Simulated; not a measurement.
**LaCuSeO (P4/nmm): band structure from a Python script**

Does LaCuSeO (P4/nmm) have a gap, and where are its band edges? The task is a band structure, for LaCuSeO (P4/nmm).

Computed with an electronic-structure code, driven from Python. Level of theory: DFT r2SCAN, plane waves, PAW.

### Step 1. The structure

The structure is tetragonal, space group P4/nmm (No. 129). Conventional cell: a = 4.067 Å, b = 4.067 Å, c = 8.797 Å, α = 90.00°, β = 90.00°, γ = 90.00°. Around La (site symmetry 4mm) lie 4 O at 2.38 Å. Cu (site symmetry -4m2) is surrounded by 4 Se at 2.52 Å and 4 Cu at 2.88 Å. Around Se (site symmetry 4mm) lie 4 Cu at 2.52 Å. Around O (site symmetry -4m2) lie 4 La at 2.38 Å.

The script holds or builds the structure itself.

### Step 2. The code

bands_lacuseo.py

```python
'''Band structure of LaCuSeO.'''

from dataclasses import dataclass

import dft as az
from ase import Atoms
import matplotlib.pyplot as plt
import numpy as np


@dataclass(frozen=True)
class Options:
    functional: str = 'r2scan'
    mesh: tuple[int, ...] = (6, 6, 3)
    occupations: str = 'fixed'
    extra_bands: int = 10


settings = Options()


def main() -> None:
    atoms = Atoms(
        ['La', 'La', 'Cu', 'Cu', 'Se', 'Se', 'O', 'O'],
        scaled_positions=[
            [0.5, 0.0, 0.1398],
            [0.0, 0.5, 0.8602],
            [0.5, 0.5, 0.5],
            [0.0, 0.0, 0.5],
            [0.5, 0.0, 0.6698],
            [0.0, 0.5, 0.3302],
            [0.5, 0.5, 0.0],
            [0.0, 0.0, 0.0],
        ],
        cell=[
            [4.06712, 0.0, 0.0],
            [0.0, 4.06712, 0.0],
            [0.0, 0.0, 8.7975],
        ],
        pbc=True,
    )
    lacuseo = az.Crystal.from_ase(atoms)

    # high-symmetry points in fractions of the reciprocal vectors
    path = [
        ('G', (0.0, 0.0, 0.0)),
        ('X', (0.0, 0.5, 0.0)),
        ('M', (0.5, 0.5, 0.0)),
        ('G', (0.0, 0.0, 0.0)),
        ('Z', (0.0, 0.0, 0.5)),
    ]
    base = (
        lacuseo.calculation()
        .functional(settings.functional)
        .basis(47 * az.Ry)
        .accuracy('medium')
        .kpoints(*settings.mesh, center='gamma')
        .occupations(settings.occupations)
        .band_structure([point for _, point in path], intervals=4)
        .scf(extra_bands=settings.extra_bands)
        .electric_field_gradient()
    )
    done = base.run(threads=1, pin='off')
    report = done.report

    energy = report['free_energy_ev']
    print('F of the LaCuSeO cell: {:.6f} eV = {:.6f} Ry = {:.6f} Ha'.format(energy, energy / 13.605693, energy / 27.211386))
    print('Fermi level {:.4f} eV, {} k-points, {} symmetry operations'.format(report['fermi_energy_ev'], report['n_kpoints'], report['n_symmetry_ops']))

    for row in report['efg']:
        print({k: round(v, 4) if isinstance(v, float) else v for k, v in row.items() if not isinstance(v, (list, dict))})

    for term in (az.EnergyTerm.SMEARING, az.EnergyTerm.DISPERSION):
        print(f'F without {term.name.lower()}: {az.free_energy_without(report, term):.5f} eV')

    bands = done.band_structure()
    fermi = bands.fermi_energy_ev
    print(f'zero of the bands: {fermi:.3f} eV, the Fermi level found on the SCF mesh')
    reciprocal = 2 * np.pi * np.linalg.inv(done.lattice.cell_ang).T
    steps = np.linalg.norm(np.diff(bands.kpoints_frac @ reciprocal, axis=0), axis=1)
    distance = np.concatenate([[0], np.cumsum(steps)])
    fig, ax = plt.subplots(figsize=(5, 4))
    for channel, colour in zip(bands.channels, ('C0', 'C3')):
        ax.plot(distance, channel.eigenvalues_ev - fermi, colour, lw=1)
    ax.set_xticks(distance[::4], [label for label, _ in path])
    ax.set(ylim=(-8, 8), ylabel='E - E_F (eV)', xlim=(0, distance[-1]))
    ax.grid(axis='x')
    fig.savefig('bands.png', dpi=100)
    first = bands.channels[0].eigenvalues_ev - fermi
    near = np.argsort(np.abs(first.mean(axis=0)))[:4]
    for band in sorted(near):
        print(f'band {band + 1}: {first[:, band].min():.3f} to {first[:, band].max():.3f} eV')


if __name__ == '__main__':
    main()
```

### Step 3. Running it

Launch:

```bash
$ python bands_lacuseo.py
```

Without the output at hand: what should come out? Wanted: free energy; gap on the path; valence top / conduction bottom.

The runs gave:

```
                       quantity                                value
                    free energy  -37897.8373 eV (-4737.2297 eV/atom)
                gap on the path                      1.89 eV, direct
valence top / conduction bottom                          at Γ / at Γ
```

What this shows: The path gives a gap of 1.89 eV, direct (valence top at Γ, conduction bottom at Γ); points off the path could narrow it. A measured gap of LaCuSeO is 2.82 eV (quoted in “Optimizing accuracy and efficacy in data-driven materials discovery for the solar production of hydrogen”, 2021, arxiv:2102.01154); the calculated 1.89 eV misses it by -33.0 %. Semilocal functionals underestimate gaps, which is the main cause of such a shortfall; excitons and temperature, left out, lower measured gaps and so can't explain it. What to keep in mind:
- The run is spin-unpolarised.
- The computed bands are complete only to about 3.5 eV above the Fermi level.
- Under fixed occupations the level called the Fermi level is the highest filled one on the SCF mesh; off the mesh a filled band can lie a little above it.
- An absolute Fermi energy rests on an arbitrary zero of the periodic potential and has no direct meaning.
- Semilocal functionals put the empty 4f levels of La too low, which can move the conduction edge.
- Without a Hubbard U or exact exchange, semilocal functionals often make such 3d compounds metallic or too weakly gapped.
- Levels are Kohn-Sham eigenvalues on this mesh, without spin-orbit coupling.

**Sources of the measured values.**

From “Optimizing accuracy and efficacy in data-driven materials discovery for the solar production of hydrogen”, 2021, arxiv:2102.01154, for a bulk crystal of LaCuSeO: band gap 2.82 eV.

Time and hardware: of two timed runs behind this (inputs of 8 atoms), the shorter took 39 s of wall time and the longer 42 s, on one thread of Arm Neoverse V2. The hosts were shared, and the program was a development build.
